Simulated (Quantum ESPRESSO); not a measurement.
Nb3Au2 under changes of volume

One of the cells (17.342 Å³/atom); the others are scaled copies at fixed shape and fractional positions:

```
CELL_PARAMETERS angstrom
-1.69000 1.69000 7.59000
1.69000 -1.69000 7.59000
1.69000 1.69000 -7.59000
ATOMIC_POSITIONS crystal
Au 0.80000 0.80000 0.00000
Au 0.20000 0.20000 0.00000
Nb 0.00000 0.00000 0.00000
Nb 0.60000 0.60000 0.00000
Nb 0.40000 0.40000 0.00000
```

* Program: Quantum ESPRESSO 7.5
* Functional: PBEsol
* Potentials or basis: GBRV 1.5 PBEsol
* Cutoff: 612 eV
* Density cutoff: 4898 eV
* k mesh: 11 × 11 × 11
* Occupations: fermi-dirac, width 0.05 eV
* Spin: no spin polarisation

```csv
volume (Å³/atom),energy over the lowest point (meV/atom),pressure (GPa)
16.302,32.62,12.0
16.649,11.80,6.9
16.995,1.28,2.4
17.342,0.00,-1.6
17.689,?,?
18.036,21.32,-8.4
```

What does the run at 17.689 Å³/atom give?

Energy over the lowest point 6.96 meV/atom; pressure -5.2 GPa.

Worked out: A Birch-Murnaghan fit of order 3 (a polynomial in V^(-2/3)) to the other rows has its minimum at 17.22 Å³/atom with B0 = V·E''(V) = 197 GPa and B' = 4.5 at fixed shape and positions, which overstates the stiffness. It gives 6.96 meV/atom at 17.689 Å³/atom, against the run's 6.96, and -dE/dV = -5.0 GPa, against -5.2.

Energies are extrapolated to zero smearing.

Time and hardware: 6 timed runs behind this (PBEsol single point; inputs of 5 atoms) needed 7.5 to 14 min of wall time each (median 11 min), on 2 MPI ranks of Arm Neoverse V1. Launch command: `OMP_NUM_THREADS=1 mpirun -n 2 pw.x -nk 2 -in pw.in > pw.out`. The hosts were shared with other jobs, which can slow a run.
